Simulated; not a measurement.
# CH₄O₃SW: one molecule under many settings

Aim: run CH₄O₃SW under a spread of inputs, and see what each costs and gives.

Method: the settings change from run to run; program: unnamed code, Gaussian basis.

1 further run of the same task is left out (for a known fault of the program). Runs told in other sessions of the task aren't counted.

**1. The molecule**

The geometry comes from an earlier relaxation with PBE0-D4 in a triple-zeta def2 set; it is a stationary point, not always the lowest conformer. W takes a core potential in def2 sets; no spin-orbit term is included.

SMILES `C[O][W](=[O])([OH])=[S]`, 10 atoms, charge 0, spin multiplicity 1.

Atoms are counted from 1 here; the program's logs count them from 0.

Bond lengths: C1–O2 1.409 Å, C1–H7 1.092 Å, C1–H8 1.092 Å, C1–H9 1.093 Å, O2–W3 1.847 Å, W3–O4 1.701 Å, W3–O5 1.880 Å, W3–S6 2.140 Å, O5–H10 0.960 Å. Angles: O2–C1–H7 108.6°, O2–C1–H8 109.1°, O2–C1–H9 110.4°, H7–C1–H8 109.3°, H7–C1–H9 109.7°, H8–C1–H9 109.7°, C1–O2–W3 141.7°, O2–W3–O4 108.9°, O2–W3–O5 110.2°, O2–W3–S6 108.6°, O4–W3–O5 109.9°, O4–W3–S6 109.3°, O5–W3–S6 109.9°, W3–O5–H10 123.7°.

**2. r2SCAN0/ANO-RCC-VTZP**

Options: high accuracy.

in.yaml

```yaml
crystal:
  periodic: [false, false, false]
  atoms:
    - {symbol: C, position_ang: [-0.213531, -1.402799, 1.272402]}
    - {symbol: O, position_ang: [0.109947, -0.754940, 0.063513]}
    - {symbol: W, position_ang: [-0.135078, 0.837563, -0.838492]}
    - {symbol: O, position_ang: [-0.987721, 0.529398, -2.277185]}
    - {symbol: O, position_ang: [1.527089, 1.622551, -1.234683]}
    - {symbol: S, position_ang: [-1.284255, 2.152089, 0.398418]}
    - {symbol: H, position_ang: [0.700343, -1.819924, 1.700135]}
    - {symbol: H, position_ang: [-0.917406, -2.212009, 1.067180]}
    - {symbol: H, position_ang: [-0.659690, -0.695729, 1.975710]}
    - {symbol: H, position_ang: [1.860313, 1.743799, -2.126999]}
basis:
  gaussian: {orbitals: ANO-RCC-VTZP}
hamiltonian: {xc: {name: r2SCAN0}}
accuracy: high
```

Run with:

```sh
> dft run in.yaml --threads 4 --pin off --events-out ev --progress --plain --max-ram 11315MiB
```

What it wrote:

```text
Functional definition: r2SCAN0
  name "r2SCAN0"
  cite "Bursch, Neugebauer, Ehlert & Grimme, J. Chem. Phys. 156, 134105 (2022) doi:10.1063/5.0086040"
  cite "Furness, Kaplan, Ning, Perdew & Sun, J. Phys. Chem. Lett. 11, 8208 (2020) doi:10.1021/acs.jpclett.0c02405"
  cite "Furness, Kaplan, Ning, Perdew & Sun, J. Phys. Chem. Lett. 11, 9248 (2020) doi:10.1021/acs.jpclett.0c03077"
  parent r2scan
  parameter a = 0.25
  parameter k0 = 0.174
  parameter k1 = 0.065
  parameter a1 = 4.9479
  exchange = (1 - a)*r2scan_x(k0 = k0, k1 = k1, a1 = a1) + a*exact_x
  correlation = r2scan_c
6001 factors; integrals over basis functions are off by at most 5.7e-9 eV
mean field evaluation 1: about -457436.8249 eV, gradient 1.0e2 eV
mean field evaluation 2: about -457307.7729 eV, gradient 3.1e2 eV
mean field evaluation 4: about -457451.1959 eV, gradient 2.8e1 eV
mean field evaluation 8: about -457452.4333 eV, gradient 1.1e0 eV
mean field evaluation 16: about -457452.6552 eV, gradient 5.8e-3 eV
mean field -457452.65518582 eV, -16811.0750055324 hartree, gradient 3.8e-8 eV, S^2 0.000000; 0 other end points of the search recorded, 0 dependent functions left out
reference -457452.65518801 eV, -16811.0750056128 hartree; 62, 62 occupied and 252, 252 virtual orbitals, 6001 factors
Total energy: -457452.65518801 eV, -16811.0750056128 hartree
Relativity: scalar
```

Wall time 4.9 min (4 threads of Arm Neoverse V1, shared host); peak memory 4.7 GiB.

**3. SPW92/ANO-RCC-VTZP**

Options: a grid of angular degree 47, a point charge of 2.00 e beside it.

in.yaml: that of step 2 with these lines changed.

```diff
@@ -14,4 +14,4 @@
 basis:
-  gaussian: {orbitals: ANO-RCC-VTZP}
-hamiltonian: {xc: {name: r2SCAN0}}
-accuracy: high
+  gaussian: {orbitals: ANO-RCC-VTZP, final_grid: {core_spheres: 20, valence_spheres: 16, degree: 47}, point_charges: [{charge: 2.00, position_ang: [4.861, 0.942, 0.630]}]}
+hamiltonian: {xc: {name: SPW92}}
+output: {forces: true}
```

Same command.

What it wrote (excerpt; [...] marks lines left out):

```text
Functional definition: SPW92
  name "SPW92"
  cite "Dirac, Proc. Camb. Phil. Soc. 26, 376 (1930) doi:10.1017/S0305004100016108"
  cite "Slater, Phys. Rev. 81, 385 (1951) doi:10.1103/PhysRev.81.385"
  cite "Perdew & Wang, Phys. Rev. B 45, 13244 (1992) doi:10.1103/PhysRevB.45.13244"
[...]
2405 factors; their error is unknown
[...]
mean field -457090.26948229 eV, -16797.7575765618 hartree, gradient 3.7e-5 eV, S^2 0.000000; 0 other end points of the search recorded, 0 dependent functions left out
[...]
reference -457090.26956840 eV, -16797.7575797259 hartree; 62, 62 occupied and 252, 252 virtual orbitals, 2405 factors
Total energy: -457090.26956840 eV, -16797.7575797259 hartree
Relativity: scalar
Atom 0 at    -0.213531    -1.402799     1.272402 Å, force    -0.078221     0.165198    -0.314019 eV/Å
Atom 1 at     0.109947    -0.754940     0.063513 Å, force     0.176972     0.496848    -0.130415 eV/Å
Atom 2 at    -0.135078     0.837563    -0.838492 Å, force    -1.585532    -0.584148     0.103026 eV/Å
Atom 3 at    -0.987721     0.529398    -2.277185 Å, force     0.287415     0.195544     0.552908 eV/Å
Atom 4 at     1.527089     1.622551    -1.234683 Å, force     1.469029     0.078452     0.816452 eV/Å
Atom 5 at    -1.284255     2.152089     0.398418 Å, force     0.442719    -0.424278    -0.373734 eV/Å
Atom 6 at     0.700343    -1.819924     1.700135 Å, force     0.235732    -0.213097     0.139408 eV/Å
Atom 7 at    -0.917406    -2.212009     1.067180 Å, force    -0.152795    -0.226813    -0.032864 eV/Å
Atom 8 at    -0.659690    -0.695729     1.975710 Å, force    -0.159939     0.220305     0.193492 eV/Å
Atom 9 at     1.860313     1.743799    -2.126999 Å, force    -0.144137     0.153255    -0.762204 eV/Å
Dipole moment:    -0.320917    -0.416941     0.147155 e Å
```

Wall time 21 s (4 threads of Arm Neoverse V1, shared host); peak memory 1.1 GiB.

Largest force 1.693 eV/Å, dipole 2.62 D.

**4. wPBEh/def2-SVP**

This run has atoms shaken by 0.03 Å, high accuracy.

in.yaml

```yaml
crystal:
  periodic: [false, false, false]
  atoms:
    - {symbol: C, position_ang: [-0.185966, -1.464847, 1.278954]}
    - {symbol: O, position_ang: [0.063341, -0.792742, 0.030418]}
    - {symbol: W, position_ang: [-0.118775, 0.876733, -0.830626]}
    - {symbol: O, position_ang: [-0.959457, 0.498118, -2.301651]}
    - {symbol: O, position_ang: [1.527927, 1.626592, -1.242163]}
    - {symbol: S, position_ang: [-1.295049, 2.095466, 0.442090]}
    - {symbol: H, position_ang: [0.661938, -1.802336, 1.728094]}
    - {symbol: H, position_ang: [-0.872317, -2.178244, 1.056648]}
    - {symbol: H, position_ang: [-0.646421, -0.719281, 2.017910]}
    - {symbol: H, position_ang: [1.834848, 1.706167, -2.123277]}
basis:
  gaussian: {orbitals: def2-SVP}
hamiltonian: {xc: {name: wPBEh}}
accuracy: high
```

The command is unchanged.

What it wrote (excerpt; [...] marks lines left out):

```text
Functional definition: wPBEh
  name "wPBEh"
  cite "Heyd, Scuseria & Ernzerhof, J. Chem. Phys. 118, 8207 (2003) doi:10.1063/1.1564060"
  cite "Krukau, Vydrov, Izmaylov & Scuseria, J. Chem. Phys. 125, 224106 (2006) doi:10.1063/1.2404663"
  cite "Heyd & Scuseria, J. Chem. Phys. 120, 7274 (2004) doi:10.1063/1.1668634"
  cite "Ernzerhof & Perdew, J. Chem. Phys. 109, 3313 (1998) doi:10.1063/1.476928"
  cite "Perdew, Burke & Ernzerhof, Phys. Rev. Lett. 77, 3865 (1996) doi:10.1103/PhysRevLett.77.3865"
  parent pbe
[...]
2872 factors; integrals over basis functions are off by at most 2.3e-8 eV
120 factors; integrals over basis functions are off by at most 1.5e-9 eV
[...]
mean field -19888.83810934 eV, -730.9013193797 hartree, gradient 9.8e-8 eV, S^2 0.000000; 0 other end points of the search recorded, 0 dependent functions left out
reference -19888.83811490 eV, -730.9013195841 hartree; 32, 32 occupied and 94, 94 virtual orbitals, 2872 factors
Total energy: -19888.83811490 eV, -730.9013195841 hartree
```

It took 7 s on 4 threads of Arm Neoverse V1, shared host; peak memory 0.68 GiB.

**5. r2SCAN50/def2-SVPD**

in.yaml

```yaml
crystal:
  periodic: [false, false, false]
  atoms:
    - {symbol: C, position_ang: [-0.213531, -1.402799, 1.272402]}
    - {symbol: O, position_ang: [0.109947, -0.754940, 0.063513]}
    - {symbol: W, position_ang: [-0.135078, 0.837563, -0.838492]}
    - {symbol: O, position_ang: [-0.987721, 0.529398, -2.277185]}
    - {symbol: O, position_ang: [1.527089, 1.622551, -1.234683]}
    - {symbol: S, position_ang: [-1.284255, 2.152089, 0.398418]}
    - {symbol: H, position_ang: [0.700343, -1.819924, 1.700135]}
    - {symbol: H, position_ang: [-0.917406, -2.212009, 1.067180]}
    - {symbol: H, position_ang: [-0.659690, -0.695729, 1.975710]}
    - {symbol: H, position_ang: [1.860313, 1.743799, -2.126999]}
basis:
  gaussian: {orbitals: def2-SVPD}
hamiltonian: {xc: {name: r2SCAN50}}
```

The command is unchanged.

What it wrote (excerpt; [...] marks lines left out):

```text
Functional definition: r2SCAN50
  name "r2SCAN50"
  cite "Bursch, Neugebauer, Ehlert & Grimme, J. Chem. Phys. 156, 134105 (2022) doi:10.1063/5.0086040"
  cite "Furness, Kaplan, Ning, Perdew & Sun, J. Phys. Chem. Lett. 11, 8208 (2020) doi:10.1021/acs.jpclett.0c02405"
  cite "Furness, Kaplan, Ning, Perdew & Sun, J. Phys. Chem. Lett. 11, 9248 (2020) doi:10.1021/acs.jpclett.0c03077"
  parent r2scan
[...]
1759 factors; their error is unknown
[...]
mean field -19890.97613360 eV, -730.9798903219 hartree, gradient 5.1e-5 eV, S^2 0.000000; 0 other end points of the search recorded, 0 dependent functions left out
reference -19890.97614546 eV, -730.9798907578 hartree; 32, 32 occupied and 151, 151 virtual orbitals, 1759 factors
Total energy: -19890.97614546 eV, -730.9798907578 hartree
```

Run time: 7.5 s. Hardware: 4 threads of Arm Neoverse V1, shared host.

**6. PBE0/def2-SVP**

This run has coordinates scaled by 1.05, high accuracy.

in.yaml

```yaml
crystal:
  periodic: [false, false, false]
  atoms:
    - {symbol: C, position_ang: [-0.224208, -1.472939, 1.336022]}
    - {symbol: O, position_ang: [0.115445, -0.792687, 0.066689]}
    - {symbol: W, position_ang: [-0.141832, 0.879441, -0.880416]}
    - {symbol: O, position_ang: [-1.037107, 0.555867, -2.391044]}
    - {symbol: O, position_ang: [1.603443, 1.703679, -1.296417]}
    - {symbol: S, position_ang: [-1.348468, 2.259694, 0.418338]}
    - {symbol: H, position_ang: [0.735361, -1.910920, 1.785142]}
    - {symbol: H, position_ang: [-0.963276, -2.322609, 1.120539]}
    - {symbol: H, position_ang: [-0.692675, -0.730515, 2.074495]}
    - {symbol: H, position_ang: [1.953328, 1.830989, -2.233349]}
basis:
  gaussian: {orbitals: def2-SVP}
hamiltonian: {xc: {name: PBE0}}
accuracy: high
output: {forces: true}
```

The command is unchanged.

What it wrote (excerpt; [...] marks lines left out):

```text
Functional definition: PBE0
  name "PBE0"
  cite "Adamo & Barone, J. Chem. Phys. 110, 6158 (1999) doi:10.1063/1.478522"
  cite "Perdew, Burke & Ernzerhof, Phys. Rev. Lett. 77, 3865 (1996) doi:10.1103/PhysRevLett.77.3865"
  parent pbe
[...]
2858 factors; integrals over basis functions are off by at most 5.0e-9 eV
[...]
mean field -19887.37859126 eV, -730.8476830794 hartree, gradient 1.9e-8 eV, S^2 0.000000; 0 other end points of the search recorded, 0 dependent functions left out
[...]
reference -19887.37859550 eV, -730.8476832352 hartree; 32, 32 occupied and 94, 94 virtual orbitals, 2858 factors
Total energy: -19887.37859550 eV, -730.8476832352 hartree
Atom 0 at    -0.224208    -1.472939     1.336022 Å, force     0.072637     0.358214    -0.482344 eV/Å
Atom 1 at     0.115445    -0.792687     0.066689 Å, force    -0.775054     1.136929     0.564910 eV/Å
Atom 2 at    -0.141832     0.879441    -0.880416 Å, force    -1.087423    -0.400412    -1.285910 eV/Å
Atom 3 at    -1.037107     0.555867    -2.391044 Å, force     2.134952     0.827462     3.706184 eV/Å
Atom 4 at     1.603443     1.703679    -1.296417 Å, force    -1.438978    -0.701492    -1.157996 eV/Å
Atom 5 at    -1.348468     2.259694     0.418338 Å, force     1.522969    -1.740718    -1.668142 eV/Å
Atom 6 at     0.735361    -1.910920     1.785142 Å, force    -1.133735     0.597347    -0.656987 eV/Å
Atom 7 at    -0.963276    -2.322609     1.120539 Å, force     0.921326     1.088599     0.159743 eV/Å
Atom 8 at    -0.692675    -0.730515     2.074495 Å, force     0.582389    -0.861856    -0.956699 eV/Å
Atom 9 at     1.953328     1.830989    -2.233349 Å, force    -0.799083    -0.304074     1.777241 eV/Å
Dipole moment:     0.500737    -0.424671     0.215782 e Å
```

Run time: 8.5 s. Hardware: 4 threads of Arm Neoverse V1, shared host; peak memory 0.65 GiB.

Largest force 4.356 eV/Å, dipole 3.32 D.

**7. BHLYP/def2-mTZVP**

This run has charge -1, multiplicity 2, D3(BJ) with three-body dispersion.

in.yaml

```yaml
crystal:
  periodic: [false, false, false]
  atoms:
    - {symbol: C, position_ang: [-0.213531, -1.402799, 1.272402]}
    - {symbol: O, position_ang: [0.109947, -0.754940, 0.063513]}
    - {symbol: W, position_ang: [-0.135078, 0.837563, -0.838492]}
    - {symbol: O, position_ang: [-0.987721, 0.529398, -2.277185]}
    - {symbol: O, position_ang: [1.527089, 1.622551, -1.234683]}
    - {symbol: S, position_ang: [-1.284255, 2.152089, 0.398418]}
    - {symbol: H, position_ang: [0.700343, -1.819924, 1.700135]}
    - {symbol: H, position_ang: [-0.917406, -2.212009, 1.067180]}
    - {symbol: H, position_ang: [-0.659690, -0.695729, 1.975710]}
    - {symbol: H, position_ang: [1.860313, 1.743799, -2.126999]}
basis:
  gaussian: {orbitals: def2-mTZVP}
total_charge: -1
magnetization: {spin_polarized: true, initial_magnetization: 1}
hamiltonian: {xc: {name: BHLYP}, dispersion: d3bjatm}
output: {forces: true}
```

Same command.

What it wrote (excerpt; [...] marks lines left out):

```text
Functional definition: BHLYP
  name "BHLYP"
  cite "Becke, J. Chem. Phys. 98, 1372 (1993) doi:10.1063/1.464304"
  cite "Becke, Phys. Rev. A 38, 3098 (1988) doi:10.1103/PhysRevA.38.3098"
  cite "Lee, Yang & Parr, Phys. Rev. B 37, 785 (1988) doi:10.1103/PhysRevB.37.785"
[...]
1556 factors; integrals over basis functions are off by at most 1.1e-3 eV
[...]
mean field -19903.79754294 eV, -731.4510684245 hartree, gradient 9.2e-7 eV, S^2 0.756549; 4 other end points of the search recorded, 0 dependent functions left out
[...]
reference -19903.79774862 eV, -731.4510759832 hartree; 33, 32 occupied and 128, 129 virtual orbitals, 1556 factors
Total energy: -19904.22078303 eV, -731.4666222109 hartree
Atom 0 at    -0.213531    -1.402799     1.272402 Å, force    -0.134936     0.668917    -0.518065 eV/Å
Atom 1 at     0.109947    -0.754940     0.063513 Å, force     0.698844    -2.974228     1.626270 eV/Å
Atom 2 at    -0.135078     0.837563    -0.838492 Å, force     0.521710     0.447183    -1.944484 eV/Å
Atom 3 at    -0.987721     0.529398    -2.277185 Å, force    -1.429621    -0.792565    -1.560521 eV/Å
Atom 4 at     1.527089     1.622551    -1.234683 Å, force     2.452400     1.007515    -0.131264 eV/Å
Atom 5 at    -1.284255     2.152089     0.398418 Å, force    -1.650263     1.928077     2.070311 eV/Å
Atom 6 at     0.700343    -1.819924     1.700135 Å, force    -0.196085     0.017037     0.001270 eV/Å
Atom 7 at    -0.917406    -2.212009     1.067180 Å, force     0.104750     0.093463     0.166313 eV/Å
Atom 8 at    -0.659690    -0.695729     1.975710 Å, force     0.057158    -0.242030    -0.069889 eV/Å
Atom 9 at     1.860313     1.743799    -2.126999 Å, force    -0.423957    -0.153369     0.360060 eV/Å
Dipole moment:     0.794810    -0.647450    -0.096596 e Å
```

Wall time 26 s (4 threads of Arm Neoverse V1, shared host); peak memory 0.65 GiB.

Largest force 3.461 eV/Å, ⟨S²⟩ 0.757.

**8. revPBE0/def2-SVP**

This run has multiplicity 3.

in.yaml: that of step 7 with these lines changed.

```diff
@@ -14,6 +14,5 @@
 basis:
-  gaussian: {orbitals: def2-mTZVP}
-total_charge: -1
-magnetization: {spin_polarized: true, initial_magnetization: 1}
-hamiltonian: {xc: {name: BHLYP}, dispersion: d3bjatm}
+  gaussian: {orbitals: def2-SVP}
+magnetization: {spin_polarized: true, initial_magnetization: 2}
+hamiltonian: {xc: {name: revPBE0}}
 output: {forces: true}
```

Launched as before.

What it wrote (excerpt; [...] marks lines left out):

```text
Functional definition: revPBE0
  name "revPBE0"
  cite "Zhang & Yang, Phys. Rev. Lett. 80, 890 (1998) doi:10.1103/PhysRevLett.80.890"
  cite "Adamo & Barone, J. Chem. Phys. 110, 6158 (1999) doi:10.1063/1.478522"
  cite "Perdew, Burke & Ernzerhof, Phys. Rev. Lett. 77, 3865 (1996) doi:10.1103/PhysRevLett.77.3865"
[...]
1212 factors; integrals over basis functions are off by at most 1.3e-3 eV
[...]
mean field -19891.59446629 eV, -731.0026136293 hartree, gradient 4.9e-6 eV, S^2 2.010067; 6 other end points of the search recorded, 0 dependent functions left out
[...]
reference -19891.59452661 eV, -731.0026158459 hartree; 33, 31 occupied and 93, 95 virtual orbitals, 1212 factors
Total energy: -19891.59452661 eV, -731.0026158459 hartree
Atom 0 at    -0.213531    -1.402799     1.272402 Å, force    -0.012947     0.325465    -0.406968 eV/Å
Atom 1 at     0.109947    -0.754940     0.063513 Å, force     0.314536    -1.376663     0.764344 eV/Å
Atom 2 at    -0.135078     0.837563    -0.838492 Å, force     3.735291    -1.848777    -3.415034 eV/Å
Atom 3 at    -0.987721     0.529398    -2.277185 Å, force    -1.754084    -0.329157    -0.865093 eV/Å
Atom 4 at     1.527089     1.622551    -1.234683 Å, force     0.898952     0.426918     0.736275 eV/Å
Atom 5 at    -1.284255     2.152089     0.398418 Å, force    -2.993281     3.118185     2.822637 eV/Å
Atom 6 at     0.700343    -1.819924     1.700135 Å, force     0.248743    -0.158050     0.186733 eV/Å
Atom 7 at    -0.917406    -2.212009     1.067180 Å, force    -0.231980    -0.276963     0.033527 eV/Å
Atom 8 at    -0.659690    -0.695729     1.975710 Å, force    -0.183011     0.087214     0.368578 eV/Å
Atom 9 at     1.860313     1.743799    -2.126999 Å, force    -0.022220     0.031826    -0.224999 eV/Å
Dipole moment:     0.289550    -0.122196     0.259212 e Å
```

It took 16 s on 4 threads of Arm Neoverse V1, shared host.

Largest force 5.388 eV/Å, dipole 1.96 D, ⟨S²⟩ 2.010.

**9. MP2/def2-SVPD**

Set apart from the defaults: charge +1, multiplicity 2, correlated electrons set to all, high accuracy.

in.yaml: that of step 8 with these lines changed.

```diff
@@ -14,5 +14,7 @@
 basis:
-  gaussian: {orbitals: def2-SVP}
-magnetization: {spin_polarized: true, initial_magnetization: 2}
-hamiltonian: {xc: {name: revPBE0}}
-output: {forces: true}
+  gaussian: {orbitals: def2-SVPD}
+total_charge: 1
+magnetization: {spin_polarized: true, initial_magnetization: 1}
+hamiltonian: {xc: {name: HF}}
+correlation: {method: mp2, electrons: all}
+accuracy: high
```

The command is unchanged.

What it wrote (excerpt; [...] marks lines left out):

```text
Functional definition: HF
  name "HF"
  cite "Fock, Z. Phys. 61, 126 (1930) doi:10.1007/BF01340294"
  parent pbe
[...]
3642 factors; integrals over basis functions are off by at most 3.7e-9 eV
[...]
mean field -19815.22459116 eV, -728.1960724836 hartree, gradient 2.8e-8 eV, S^2 1.031392; 8 other end points of the search recorded, 0 dependent functions left out
reference -19815.22459116 eV, -728.1960724836 hartree; 32, 31 occupied and 151, 152 virtual orbitals, 3642 factors
second order -33.79674709 eV of doubles, -0.00000000 eV of singles
Total energy: -19849.02133826 eV, -729.4380800310 hartree
```

Run time: 44 s. Hardware: 4 threads of Arm Neoverse V1, shared host; peak memory 1.2 GiB.

⟨S²⟩ 1.031. The spin excess of 0.28 shows a contaminated determinant.

**10. The runs in one table**

```csv
level,charge,multiplicity,geometry,functions,energy (eV),time
r2SCAN0/ANO-RCC-VTZP,0,1,relaxed,314,-457452.655,4.9 min
SPW92/ANO-RCC-VTZP,0,1,"relaxed, point charge",314,-457090.270,21 s
wPBEh/def2-SVP,0,1,shaken,126,-19888.838,7 s
r2SCAN50/def2-SVPD,0,1,relaxed,183,-19890.976,7.5 s
PBE0/def2-SVP,0,1,scaled,126,-19887.379,8.5 s
BHLYP/def2-mTZVP,-1,2,relaxed,161,-19904.221,26 s
revPBE0/def2-SVP,0,3,relaxed,126,-19891.595,16 s
MP2/def2-SVPD,1,2,relaxed,183,-19849.021,44 s
```

**11. Results**

| quantity | value |
| --- | --- |
| runs | 8 |
| quickest | wPBEh/def2-SVP, 7 s |
| slowest | r2SCAN0/ANO-RCC-VTZP, 4.9 min |
| spread of total energies, same state and geometry | 437561.7 eV |

What this shows: r2SCAN0/ANO-RCC-VTZP took 42 times as long as wPBEh/def2-SVP. The jobs differ in tasks and options as well as level. The totals spread over 437562 eV; they can't be compared across methods or bases. Some of these runs are scalar-relativistic and others not, which shifts the totals of all-electron atoms past neon by several eV an atom and more; core potentials, where a basis has them, take the core out of the total altogether.
